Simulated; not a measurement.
# K: energies, forces and stress near the listed structure

How do energy, forces, pressure and gap of K change under further strains and shifts, swapped elements, distortions that keep the symmetry? Each case is one self-consistent run.

Computed with an electronic-structure code (DFT PBE, scalar-relativistic, plane waves, PAW, unless a step's input says otherwise).

## (1) The system as given

Symmetry: P4/mmm, No. 123, tetragonal system. Conventional cell: a = 10.080 Å, b = 10.080 Å, c = 4.325 Å, α = 90.00°, β = 90.00°, γ = 90.00°. K (site symmetry 4/mmm) has 2 K at 4.32 Å as nearest neighbours.

As a file:

```cif
data_structure
_symmetry_space_group_name_H-M 'P4/mmm'
_symmetry_Int_Tables_number 123
_cell_length_a 10.0796
_cell_length_b 10.0796
_cell_length_c 4.3246
_cell_angle_alpha 90.000
_cell_angle_beta 90.000
_cell_angle_gamma 90.000
_cell_volume 439.37
loop_
_atom_site_label
_atom_site_type_symbol
_atom_site_symmetry_multiplicity
_atom_site_Wyckoff_symbol
_atom_site_fract_x
_atom_site_fract_y
_atom_site_fract_z
_atom_site_occupancy
K1 K 1 a 0.00000 0.00000 0.00000 1
```

The structure comes from the Materials Project (structure only).

## (2) A distortion that keeps the symmetry

What differs from the listed cell: strain xx, yy, zz, yz, xz, xy = +2.9, +2.9, -3.1, +0.0, +0.0, +0.0 %.

input.yaml

```yaml
crystal:
  lattice:
    - [10.3676807178, 0.0, 0.0]
    - [0.0, 10.3676807178, 0.0]
    - [0.0, 0.0, 4.1887194505]
  atoms:
    - { symbol: K, position: [0.0, 0.0, 0.0] }
basis:
  ecutwfc: 420
kpoints:
  mp_grid: { grid: [4, 4, 10] }
hamiltonian:
  xc: pbe
scf:
  occupations: { method: gaussian, width: 0.1 }
output:
  forces: true
  stress: true
  eigenvalues: true
  populations: true
```

Run with:

```console
$ dft run input.yaml --threads 1 --pin off --max-ram 1331MiB --backend cpu --events-out ev --progress --plain --runs-dir out
```

The log of the run (excerpt; [...] marks lines left out):

```text
Warning: RAYON_NUM_THREADS=1 ignored (pool sized by the plan → 1); use --threads N
[...]
Pseudopotentials: kind: paw
Pseudopotential: K, paw, valence charge 9, recommended cutoff 420 eV (normal), K.paw
Functional definition: PBE
[...]
Crystal: 1 atoms, lattice volume = 450.240 Å³
Basis set: ecut = 420 eV, 8801 PW (Γ), exchange–correlation on 144×144×60 points (8 copies of the dense FFT grid, shifted against one another)
Bands: 9, of which v1, the nominal top of the filled ones, is band 5 counted from 1 (4 counted from 0)
Symmetry: 16 space group operations
Space group: P4/mmm (ITA 123), of the structure as read, at distance tolerance 7.7e-5 Å
k-points: 36 of 160
[...]
SCF iter   1: F=—  HF=-1537.305407 eV  |F-HF|=—  |Δ(HF+E_count)|=         —  Δρ=2.60e-4  dr2=9.05e-4  ethr=1.77e-3  ⟨swp⟩=6.8  Hψ=2762  notcnv=0
[...]
SCF iter   6: F=-1537.306585 eV  HF=-1537.306585 eV  |F-HF|=2.79e-9  |Δ(HF+E_count)|=   5.89e-8  Δρ=1.12e-6  dr2=3.88e-8  ethr=1.11e-9  ⟨swp⟩=8.2  Hψ=1948  notcnv=0
[...]
SCF converged after 6 iterations
Free energy (F): -1537.306585 eV
[...]
E sigma→0 (E₀):  -1537.306547 eV
Entropy (-TS):   -0.000076 eV (-0.076 meV/atom)
Fermi energy:    -1.660586 eV
[...]
--- Forces (eV/Å), atoms counted from 1 ---
  atom   1  K      0.00000000     0.00000000     0.00000000
[...]
--- Stress (GPa, compression-positive) ---
       -0.002173       0.000000       0.000000
        0.000000      -0.002173       0.000000
        0.000000       0.000000       0.016047
  P = ⅓ Tr σ = 0.0039 GPa (0.039 kbar)
--- Band table (eV; the first three rows and the last of 36) ---
  k-point 0: bands = ["-34.2473", "-17.7380", "-17.7380", "-17.6501", "-2.3404", "-0.3388", "-0.3388", "0.1724", "0.4267"]
[...]
--- Löwdin populations: 1 site ---
  site symbol       q [e]
     0      K      8.9784
  spilling = 0.002396 (of n_electrons = 9.000000)
```

It took 19 s on 1 thread of an x86-64 CPU, shared host; peak memory 0.57 GiB.

By site:

| atom | Löwdin electrons |
| --- | --- |
| K1 | 8.98 |

## (3) Changing settings: mp_grid.shift [0.5, 0.5, 0.5], occupations.method tetrahedron, width left out

input.yaml

```yaml
crystal:
  lattice:
    - [10.3676807178, 0.0, 0.0]
    - [0.0, 10.3676807178, 0.0]
    - [0.0, 0.0, 4.1887194505]
  atoms:
    - { symbol: K, position: [0.0, 0.0, 0.0] }
basis:
  ecutwfc: 420
kpoints:
  mp_grid: { grid: [4, 4, 10], shift: [0.5, 0.5, 0.5] }
hamiltonian:
  xc: pbe
scf:
  occupations: { method: tetrahedron }
output:
  forces: true
  eigenvalues: true
  stress: true
```

Run with:

```console
$ dft run input.yaml --threads 1 --pin off --max-ram 1331MiB --backend cpu --events-out ev --progress --plain --runs-dir out
```

The log of the run (excerpt; [...] marks lines left out):

```text
Warning: output.forces, output.stress, relax.cell or npt_langevin: where a Kohn–Sham band that disperses or a degenerate level is filled in part under the method tetrahedron, the forces or the stress that this run publishes need not agree with its energy (scf.occupations.method in the [...]
Warning: RAYON_NUM_THREADS=1 ignored (pool sized by the plan → 1); use --threads N
[...]
Pseudopotentials: kind: paw
Pseudopotential: K, paw, valence charge 9, recommended cutoff 420 eV (normal), K.paw
Functional definition: PBE
[...]
Crystal: 1 atoms, lattice volume = 450.240 Å³
Basis set: ecut = 420 eV, 8801 PW (Γ), exchange–correlation on 144×144×60 points (8 copies of the dense FFT grid, shifted against one another)
Bands: 9, of which v1, the nominal top of the filled ones, is band 5 counted from 1 (4 counted from 0)
Symmetry: 16 space group operations
Space group: P4/mmm (ITA 123), of the structure as read, at distance tolerance 7.7e-5 Å
k-points: 15 of 160
[...]
SCF iter   1: F=—  HF=-1537.296288 eV  |F-HF|=—  |Δ(HF+E_count)|=         —  Δρ=2.63e-4  dr2=9.32e-4  ethr=1.77e-3  ⟨swp⟩=7.7  Hψ=1273  notcnv=0
[...]
SCF iter   7: F=-1537.297468 eV  HF=-1537.297468 eV  |F-HF|=8.52e-9  |Δ(HF+E_count)|=   8.40e-8  Δρ=1.03e-6  dr2=2.92e-8  ethr=1.11e-9  ⟨swp⟩=4.5  Hψ=412  notcnv=0
[...]
SCF converged after 7 iterations
Stability not checked: this state was not tested for a lower state beside it, because cold or Methfessel-Paxton smearing, or corrected tetrahedra, fill the levels in a way that the test cannot read (fill_not_monotonic; see scf.lower_state_search)
Free energy (F): -1537.297468 eV
[...]
E sigma→0 (E₀):  -1537.297468 eV
Fermi energy:    -1.681243 eV
[...]
--- Forces (eV/Å), atoms counted from 1 ---
  atom   1  K     -0.00000000     0.00000000     0.00000000
[...]
--- Stress (GPa, compression-positive) ---
       -0.002447       0.000000       0.000000
        0.000000      -0.002447       0.000000
        0.000000       0.000000       0.023163
  P = ⅓ Tr σ = 0.0061 GPa (0.061 kbar)
--- Band table (eV; the first three rows and the last of 15) ---
  k-point 0: bands = ["-34.2501", "-17.7406", "-17.7406", "-17.6559", "-2.3086", "-0.4055", "-0.3815", "0.3448", "0.5493"]
[...]
```

Wall time 7.1 s (1 thread of an x86-64 CPU, shared host); peak memory 0.48 GiB.

| run | ending | energy change | pressure (GPa) | gap (eV) | force (eV/Å) | cycles | time |
| --- | --- | --- | --- | --- | --- | --- | --- |
| step 2 | converged | 0 | 0.0 | 0.00 | 0.00 | 6 | 19 s |
| variant | converged | +9.1 meV/atom (σ→0) | 0.0 | 0.00 | 0.00 | 7 | 7.1 s |

Changing the k-point mesh and smearing moves the energy by +9.1 meV/atom (σ→0 values). More than one kind of setting changed, and this run alone doesn't tell their shares apart. Cost: 7 SCF cycles against 6, 7.1 s against 19 s.

## (4) A distortion of lower symmetry

The change: strain xx, yy, zz, yz, xz, xy = -2.8, -2.5, -1.2, +0.0, +0.0, +0.6 %.

input.yaml

```yaml
crystal:
  lattice:
    - [9.7955623045, 0.0598728572, 0.0]
    - [0.0598728572, 9.8239867922, 0.0]
    - [0.0, 0.0, 4.2736978077]
  atoms:
    - { symbol: K, position: [0.0, 0.0, 0.0] }
basis:
  ecutwfc: 420
kpoints:
  mp_grid: { grid: [4, 4, 8] }
hamiltonian:
  xc: pbe
scf:
  occupations: { method: gaussian, width: 0.1 }
output:
  forces: true
  stress: true
  eigenvalues: true
  populations: true
```

Run with:

```console
$ dft run input.yaml --threads 1 --pin off --max-ram 1331MiB --backend cpu --events-out ev --progress --plain --runs-dir out
```

The log of the run (excerpt; [...] marks lines left out):

```text
Warning: RAYON_NUM_THREADS=1 ignored (pool sized by the plan → 1); use --threads N
[...]
Pseudopotentials: kind: paw
Pseudopotential: K, paw, valence charge 9, recommended cutoff 420 eV (normal), K.paw
Functional definition: PBE
[...]
Crystal: 1 atoms, lattice volume = 411.249 Å³
Basis set: ecut = 420 eV, 8039 PW (Γ), exchange–correlation on 144×144×60 points (8 copies of the dense FFT grid, shifted against one another)
Bands: 9, of which v1, the nominal top of the filled ones, is band 5 counted from 1 (4 counted from 0)
Symmetry: 4 space group operations
Space group: P2/m (ITA 10), of the structure as read, at distance tolerance 7.4e-5 Å
k-points: 50 of 128
[...]
SCF iter   1: F=—  HF=-1537.288809 eV  |F-HF|=—  |Δ(HF+E_count)|=         —  Δρ=2.91e-4  dr2=1.25e-3  ethr=1.77e-3  ⟨swp⟩=6.7  Hψ=3779  notcnv=0
[...]
SCF iter   6: F=-1537.289756 eV  HF=-1537.289756 eV  |F-HF|=3.05e-8  |Δ(HF+E_count)|=   1.04e-6  Δρ=1.42e-6  dr2=1.33e-8  ethr=1.11e-9  ⟨swp⟩=6.1  Hψ=2700  notcnv=0
[...]
SCF converged after 6 iterations
Free energy (F): -1537.289756 eV
[...]
E sigma→0 (E₀):  -1537.283065 eV
Entropy (-TS):   -0.013382 eV (-13.382 meV/atom)
Fermi energy:    -1.614804 eV
[...]
--- Forces (eV/Å), atoms counted from 1 ---
  atom   1  K      0.00000000     0.00000000     0.00000000
[...]
--- Stress (GPa, compression-positive) ---
       -0.006076      -0.000067       0.000000
       -0.000067      -0.005894       0.000000
        0.000000       0.000000      -0.002302
  P = ⅓ Tr σ = -0.0048 GPa (-0.048 kbar)
--- Band table (eV; the first three rows and the last of 50) ---
  k-point 0: bands = ["-34.1890", "-17.6795", "-17.6795", "-17.5979", "-2.2620", "-0.1964", "-0.1902", "0.2679", "0.5099"]
[...]
--- Löwdin populations: 1 site ---
  site symbol       q [e]
     0      K      8.9771
  spilling = 0.002540 (of n_electrons = 9.000000)
```

Wall time 26 s (1 thread of an x86-64 CPU, shared host); peak memory 0.59 GiB.

By site:

| atom | Löwdin electrons |
| --- | --- |
| K1 | 8.98 |

## (5) Changed: basis.precision f64, eigensolver.kind davidson, lower_state_search off

input.yaml, as its differences from that of step 4:

```diff
@@ -9,2 +9,3 @@
   ecutwfc: 420
+  precision: f64
 kpoints:
@@ -15,6 +16,7 @@
   occupations: { method: gaussian, width: 0.1 }
+  eigensolver: { kind: davidson }
+  lower_state_search: "off"
 output:
   forces: true
+  eigenvalues: true
   stress: true
-  eigenvalues: true
-  populations: true
```

Run with:

```console
$ dft run input.yaml --threads 1 --pin off --max-ram 1331MiB --backend cpu --events-out ev --progress --plain --runs-dir out
```

The log of the run (excerpt; [...] marks lines left out):

```text
Warning: RAYON_NUM_THREADS=1 ignored (pool sized by the plan → 1); use --threads N
[...]
Pseudopotentials: kind: paw
Pseudopotential: K, paw, valence charge 9, recommended cutoff 420 eV (normal), K.paw
Functional definition: PBE
[...]
Crystal: 1 atoms, lattice volume = 411.249 Å³
Basis set: ecut = 420 eV, 8039 PW (Γ), exchange–correlation on 144×144×60 points (8 copies of the dense FFT grid, shifted against one another)
Bands: 9, of which v1, the nominal top of the filled ones, is band 5 counted from 1 (4 counted from 0)
Symmetry: 4 space group operations
Space group: P2/m (ITA 10), of the structure as read, at distance tolerance 7.4e-5 Å
k-points: 50 of 128
[...]
SCF iter   1: F=—  HF=-1537.288429 eV  |F-HF|=—  |Δ(HF+E_count)|=         —  Δρ=2.70e-4  dr2=8.90e-4  ethr=1.77e-3  ⟨swp⟩=14.7  Hψ=3303  notcnv=7
[...]
SCF iter   6: F=-1537.289756 eV  HF=-1537.289756 eV  |F-HF|=3.97e-8  |Δ(HF+E_count)|=   8.27e-7  Δρ=1.44e-6  dr2=2.25e-8  ethr=9.35e-9  ⟨swp⟩=3.3  Hψ=751  notcnv=0  defer=3
the search or the solves at the SCF's close seem to have found levels that the self-consistency loop had missed (the run counts 3). By its estimate they hold under 1e-12 electrons; where the run keeps them, the occupations were computed again with them
[...]
SCF converged after 6 iterations
Free energy (F): -1537.289756 eV
[...]
E sigma→0 (E₀):  -1537.283065 eV
Entropy (-TS):   -0.013382 eV (-13.382 meV/atom)
Fermi energy:    -1.614790 eV
[...]
--- Forces (eV/Å), atoms counted from 1 ---
  atom   1  K      0.00000000     0.00000000     0.00000000
[...]
--- Stress (GPa, compression-positive) ---
       -0.006068      -0.000067       0.000000
       -0.000067      -0.005886       0.000000
        0.000000       0.000000      -0.002309
  P = ⅓ Tr σ = -0.0048 GPa (-0.048 kbar)
--- Band table (eV; the first three rows and the last of 50) ---
  k-point 0: bands = ["-34.1889", "-17.6795", "-17.6795", "-17.5979", "-2.2619", "-0.1964", "-0.1902", "0.2679", "0.5099"]
[...]
```

It took 33 s on 1 thread of an x86-64 CPU, shared host; peak memory 0.55 GiB.

| run | ending | energy change | pressure (GPa) | gap (eV) | force (eV/Å) | cycles | time |
| --- | --- | --- | --- | --- | --- | --- | --- |
| step 4 | converged | 0 | 0.0 | 0.00 | 0.00 | 6 | 26 s |
| variant | converged | 0.0 meV/atom | 0.0 | 0.00 | 0.00 | 6 | 33 s |

The changed input (arithmetic precision, solver and search for lower states) leaves the energy the same to the digits printed.

(Continued in part 2 of 2.)
